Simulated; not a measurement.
# AlClH6SiSn: single points with varied inputs, part 2 of 2

Gaussian basis; the settings change from run to run. The steps go on from the part before.

## Step 7: B3LYP/def2-TZVPD

This run has atoms shaken by 0.15 Å, D4 dispersion.

in.yaml reads:

```yaml
crystal:
  periodic: [false, false, false]
  atoms:
    - {symbol: Si, position_ang: [-0.144247, 1.347546, -1.482847]}
    - {symbol: Al, position_ang: [1.008042, -0.100394, -0.069486]}
    - {symbol: Cl, position_ang: [3.212290, -0.569276, -0.179274]}
    - {symbol: Sn, position_ang: [-0.609778, -1.239579, 1.805905]}
    - {symbol: H, position_ang: [-1.076597, 0.972179, -2.628216]}
    - {symbol: H, position_ang: [-0.772199, 2.522549, -1.016660]}
    - {symbol: H, position_ang: [0.937881, 1.908692, -2.911507]}
    - {symbol: H, position_ang: [-1.762723, -2.246845, 1.056714]}
    - {symbol: H, position_ang: [0.546955, -2.336970, 2.821933]}
    - {symbol: H, position_ang: [-1.342516, 0.138044, 2.727444]}
basis:
  gaussian: {orbitals: def2-TZVPD}
hamiltonian: {xc: {name: B3LYP}, dispersion: d4}
output: {forces: true}
```

Command:

```
$ dft run in.yaml --threads 4 --pin off --events-out ev --progress --plain --max-ram 10444MiB
```

Log (excerpt; [...] marks lines left out):

```text
Functional definition: B3LYP
  name "B3LYP"
  cite "Stephens, Devlin, Chabalowski & Frisch, J. Phys. Chem. 98, 11623 (1994) doi:10.1021/j100096a001"
  cite "Becke, Phys. Rev. A 38, 3098 (1988) doi:10.1103/PhysRevA.38.3098"
  cite "Lee, Yang & Parr, Phys. Rev. B 37, 785 (1988) doi:10.1103/PhysRevB.37.785"
  cite "Vosko, Wilk & Nusair, Can. J. Phys. 58, 1200 (1980) doi:10.1139/p80-159"
[...]
1635 factors; their error is unknown
[...]
mean field -32930.75065927 eV, -1210.1827654639 hartree, gradient 6.9e-5 eV, S^2 0.000000; 0 other end points of the search recorded, 0 dependent functions left out
[...]
reference -32930.75106169 eV, -1210.1827802523 hartree; 36, 36 occupied and 206, 206 virtual orbitals, 1635 factors
Total energy: -32931.18160423 eV, -1210.1986023990 hartree
Atom 0 at    -0.144247     1.347546    -1.482847 Å, force     1.409197     0.849855    -5.054838 eV/Å
Atom 1 at     1.008042    -0.100394    -0.069486 Å, force     1.452914    -1.297447     0.907695 eV/Å
Atom 2 at     3.212290    -0.569276    -0.179274 Å, force    -1.731598     0.431490     0.023286 eV/Å
Atom 3 at    -0.609778    -1.239579     1.805905 Å, force     1.467637    -0.007923     0.934328 eV/Å
Atom 4 at    -1.076597     0.972179    -2.628216 Å, force    -0.042874    -0.662590     0.912757 eV/Å
Atom 5 at    -0.772199     2.522549    -1.016660 Å, force    -0.439723     1.225693     0.927804 eV/Å
Atom 6 at     0.937881     1.908692    -2.911507 Å, force    -1.049411    -0.527044     2.313553 eV/Å
Atom 7 at    -1.762723    -2.246845     1.056714 Å, force    -0.192040     0.006119     0.079148 eV/Å
Atom 8 at     0.546955    -2.336970     2.821933 Å, force    -1.206479     0.961110    -0.633655 eV/Å
Atom 9 at    -1.342516     0.138044     2.727444 Å, force     0.332377    -0.979264    -0.410080 eV/Å
Dipole moment:    -0.413973    -0.025252     0.218340 e Å
```

It took 6 s on 4 threads, shared host; peak memory 0.83 GiB.

Largest force 5.316 eV/Å, dipole 2.25 D.

## Step 8: B3LYP5/def2-SVPD

Set apart from the defaults: atoms shaken by 0.08 Å.

in.yaml reads:

```yaml
crystal:
  periodic: [false, false, false]
  atoms:
    - {symbol: Si, position_ang: [-0.075826, 1.480550, -1.890991]}
    - {symbol: Al, position_ang: [0.830227, -0.093230, -0.085611]}
    - {symbol: Cl, position_ang: [3.015550, -0.638304, -0.080385]}
    - {symbol: Sn, position_ang: [-0.486688, -1.357113, 1.873359]}
    - {symbol: H, position_ang: [-1.088103, 0.636689, -2.582225]}
    - {symbol: H, position_ang: [-0.512645, 2.628530, -1.220980]}
    - {symbol: H, position_ang: [1.103617, 1.846218, -2.710499]}
    - {symbol: H, position_ang: [-1.742151, -2.192943, 1.052199]}
    - {symbol: H, position_ang: [0.427230, -2.306104, 2.785041]}
    - {symbol: H, position_ang: [-1.376865, -0.269751, 2.814856]}
basis:
  gaussian: {orbitals: def2-SVPD}
hamiltonian: {xc: {name: B3LYP5}}
```

Same command.

Log (excerpt; [...] marks lines left out):

```text
Functional definition: B3LYP5
  name "B3LYP5"
  cite "Stephens, Devlin, Chabalowski & Frisch, J. Phys. Chem. 98, 11623 (1994) doi:10.1021/j100096a001"
  cite "Becke, Phys. Rev. A 38, 3098 (1988) doi:10.1103/PhysRevA.38.3098"
  cite "Lee, Yang & Parr, Phys. Rev. B 37, 785 (1988) doi:10.1103/PhysRevB.37.785"
  cite "Vosko, Wilk & Nusair, Can. J. Phys. 58, 1200 (1980) doi:10.1139/p80-159"
[...]
1537 factors; their error is unknown
[...]
mean field -32915.26898672 eV, -1209.6138244912 hartree, gradient 1.8e-5 eV, S^2 0.000000; 0 other end points of the search recorded, 0 dependent functions left out
reference -32915.26933649 eV, -1209.6138373451 hartree; 36, 36 occupied and 119, 119 virtual orbitals, 1537 factors
Total energy: -32915.26933649 eV, -1209.6138373451 hartree
```

It took 2.3 s on 4 threads, shared host.

## Step 9: HSE06/def2-TZVPP

This run has charge +1, multiplicity 2, restricted open-shell orbitals, D4 dispersion.

in.yaml reads:

```yaml
crystal:
  periodic: [false, false, false]
  atoms:
    - {symbol: Si, position_ang: [0.028180, 1.416944, -1.811312]}
    - {symbol: Al, position_ang: [0.885402, -0.112565, -0.096163]}
    - {symbol: Cl, position_ang: [2.951984, -0.529517, -0.118402]}
    - {symbol: Sn, position_ang: [-0.540065, -1.307378, 1.801346]}
    - {symbol: H, position_ang: [-1.010113, 0.725459, -2.628086]}
    - {symbol: H, position_ang: [-0.628444, 2.586520, -1.160022]}
    - {symbol: H, position_ang: [1.092071, 1.917674, -2.722796]}
    - {symbol: H, position_ang: [-1.766373, -2.291326, 1.124968]}
    - {symbol: H, position_ang: [0.406123, -2.296830, 2.821973]}
    - {symbol: H, position_ang: [-1.335666, -0.160182, 2.791494]}
basis:
  gaussian: {orbitals: def2-TZVPP}
total_charge: 1
magnetization: {spin_polarized: false, initial_magnetization: 1}
hamiltonian: {xc: {name: HSE06}, dispersion: d4}
output: {forces: true}
```

Same command.

Log (excerpt; [...] marks lines left out):

```text
Functional definition: HSE06
  name "HSE06"
  cite "Heyd, Scuseria & Ernzerhof, J. Chem. Phys. 118, 8207 (2003) doi:10.1063/1.1564060"
  cite "Krukau, Vydrov, Izmaylov & Scuseria, J. Chem. Phys. 125, 224106 (2006) doi:10.1063/1.2404663"
  cite "Heyd & Scuseria, J. Chem. Phys. 120, 7274 (2004) doi:10.1063/1.1668634"
  cite "Ernzerhof & Perdew, J. Chem. Phys. 109, 3313 (1998) doi:10.1063/1.476928"
  cite "Perdew, Burke & Ernzerhof, Phys. Rev. Lett. 77, 3865 (1996) doi:10.1103/PhysRevLett.77.3865"
  parent pbe
[...]
  # The whole range is PBE's own exchange, as in plane waves. The composition of these papers is wPBEh.
[...]
1731 factors; their error is unknown
138 factors; integrals over basis functions are off by at most 8.6e-7 eV
[...]
Atom 0 at     0.028180     1.416944    -1.811312 Å, force    -0.969191     1.149018    -1.202363 eV/Å
Atom 1 at     0.885402    -0.112565    -0.096163 Å, force     1.758487    -0.170081    -0.253594 eV/Å
Atom 2 at     2.951984    -0.529517    -0.118402 Å, force    -0.909655     0.132679     0.074306 eV/Å
Atom 3 at    -0.540065    -1.307378     1.801346 Å, force    -1.253179    -0.868897     1.437384 eV/Å
Atom 4 at    -1.010113     0.725459    -2.628086 Å, force     0.136929    -0.304230     0.275713 eV/Å
Atom 5 at    -0.628444     2.586520    -1.160022 Å, force     0.151252    -0.233509     0.330650 eV/Å
Atom 6 at     1.092071     1.917674    -2.722796 Å, force     0.293176    -0.311664     0.318976 eV/Å
Atom 7 at    -1.766373    -2.291326     1.124968 Å, force     0.218422     0.172602    -0.364030 eV/Å
Atom 8 at     0.406123    -2.296830     2.821973 Å, force     0.338898     0.179905    -0.317520 eV/Å
Atom 9 at    -1.335666    -0.160182     2.791494 Å, force     0.234862     0.254175    -0.299522 eV/Å
Dipole moment:    -0.239779     0.447652    -0.504269 e Å
```

Run time: 9.5 s. Hardware: 4 threads, shared host; peak memory 1.2 GiB.

Largest force 2.096 eV/Å.

## Step 10: r2SCAN/def2-mTZVP

This run has density fitting with def2-universal-jkfit, D4 dispersion.

Changes to in.yaml since step 9:

```diff
@@ -14,6 +14,4 @@
 basis:
-  gaussian: {orbitals: def2-TZVPP}
-total_charge: 1
-magnetization: {spin_polarized: false, initial_magnetization: 1}
-hamiltonian: {xc: {name: HSE06}, dispersion: d4}
+  gaussian: {orbitals: def2-mTZVP, fitting: {mean_field: def2-universal-jkfit}}
+hamiltonian: {xc: {name: r2SCAN}, dispersion: d4}
 output: {forces: true}
```

Same command.

Log (excerpt; [...] marks lines left out):

```text
Functional definition: r2SCAN
  name "r2SCAN"
  cite "Furness, Kaplan, Ning, Perdew & Sun, J. Phys. Chem. Lett. 11, 8208 (2020) doi:10.1021/acs.jpclett.0c02405"
  cite "Furness, Kaplan, Ning, Perdew & Sun, J. Phys. Chem. Lett. 11, 9248 (2020) doi:10.1021/acs.jpclett.0c03077"
  parent r2scan
[...]
710 factors; integrals over basis functions are off by at most 6.5e-1 eV
[...]
mean field -32927.89317458 eV, -1210.0777548383 hartree, gradient 1.0e-5 eV, S^2 0.000000; 0 other end points of the search recorded, 0 dependent functions left out
[...]
reference -32927.89319410 eV, -1210.0777555557 hartree; 36, 36 occupied and 84, 84 virtual orbitals, 710 factors
Total energy: -32927.95241419 eV, -1210.0799318536 hartree
Atom 0 at     0.028180     1.416944    -1.811312 Å, force     0.019843    -0.048304     0.055979 eV/Å
Atom 1 at     0.885402    -0.112565    -0.096163 Å, force    -0.158026     0.022320     0.013968 eV/Å
Atom 2 at     2.951984    -0.529517    -0.118402 Å, force     0.172710    -0.033805    -0.003233 eV/Å
Atom 3 at    -0.540065    -1.307378     1.801346 Å, force     0.072100     0.052557    -0.085614 eV/Å
Atom 4 at    -1.010113     0.725459    -2.628086 Å, force    -0.029477    -0.000023    -0.032943 eV/Å
Atom 5 at    -0.628444     2.586520    -1.160022 Å, force    -0.021607     0.038481    -0.002452 eV/Å
Atom 6 at     1.092071     1.917674    -2.722796 Å, force     0.018648     0.021748    -0.032420 eV/Å
Atom 7 at    -1.766373    -2.291326     1.124968 Å, force    -0.064804    -0.047201    -0.021471 eV/Å
Atom 8 at     0.406123    -2.296830     2.821973 Å, force     0.036571    -0.051883     0.056822 eV/Å
Atom 9 at    -1.335666    -0.160182     2.791494 Å, force    -0.045958     0.046111     0.051364 eV/Å
Dipole moment:    -0.217989     0.084321    -0.048463 e Å
```

Run time: 2.4 s. Hardware: 4 threads, shared host.

Largest force 0.176 eV/Å, dipole 1.15 D.

## Step 11: The runs in one table

```csv
level,charge,multiplicity,geometry,functions,energy (eV),time
PBE0/def2-mTZVPP,1,2,relaxed,142,-32908.973,3.4 s
PBEsol/def2-SVP,0,1,relaxed,110,-32851.943,1.9 s
wB97X-V/x2c-TZVPPall,-1,2,shaken,270,-195228.421,32 s
PBE0/def2-TZVPP,0,1,relaxed,260,-32918.537,2.8 s
wB97X/def2-TZVPD,0,1,relaxed,242,-32929.743,24 s
B3LYP/def2-TZVPD,0,1,shaken,242,-32931.182,6 s
B3LYP5/def2-SVPD,0,1,shaken,155,-32915.269,2.3 s
HSE06/def2-TZVPP,1,2,relaxed,260,-32909.009,9.5 s
r2SCAN/def2-mTZVP,0,1,relaxed,120,-32927.952,2.4 s
```

## Step 12: Results

This closing draws on all 2 parts.

| quantity | value |
| --- | --- |
| runs | 9 |
| quickest | PBEsol/def2-SVP, 1.9 s |
| slowest | wB97X-V/x2c-TZVPPall, 32 s |
| spread of total energies, same state and geometry | 77.8 eV |
| dipole, same state and geometry | 0.78 to 1.15 D |

In words: wB97X-V/x2c-TZVPPall took 17 times as long as PBEsol/def2-SVP. The jobs differ in tasks and options as well as level. Total energies at one charge and spin differ by 78 eV between levels, so only differences within one level mean anything. At the PBE0-D4/def2-TZVP geometry and in the same state, runs without warnings or point charges leave forces up to 0.38 eV/Å (PBEsol/def2-SVP), against 5.3 eV/Å where the atoms were moved. At that geometry and state the dipole changes by 47 % between the lowest and highest value.
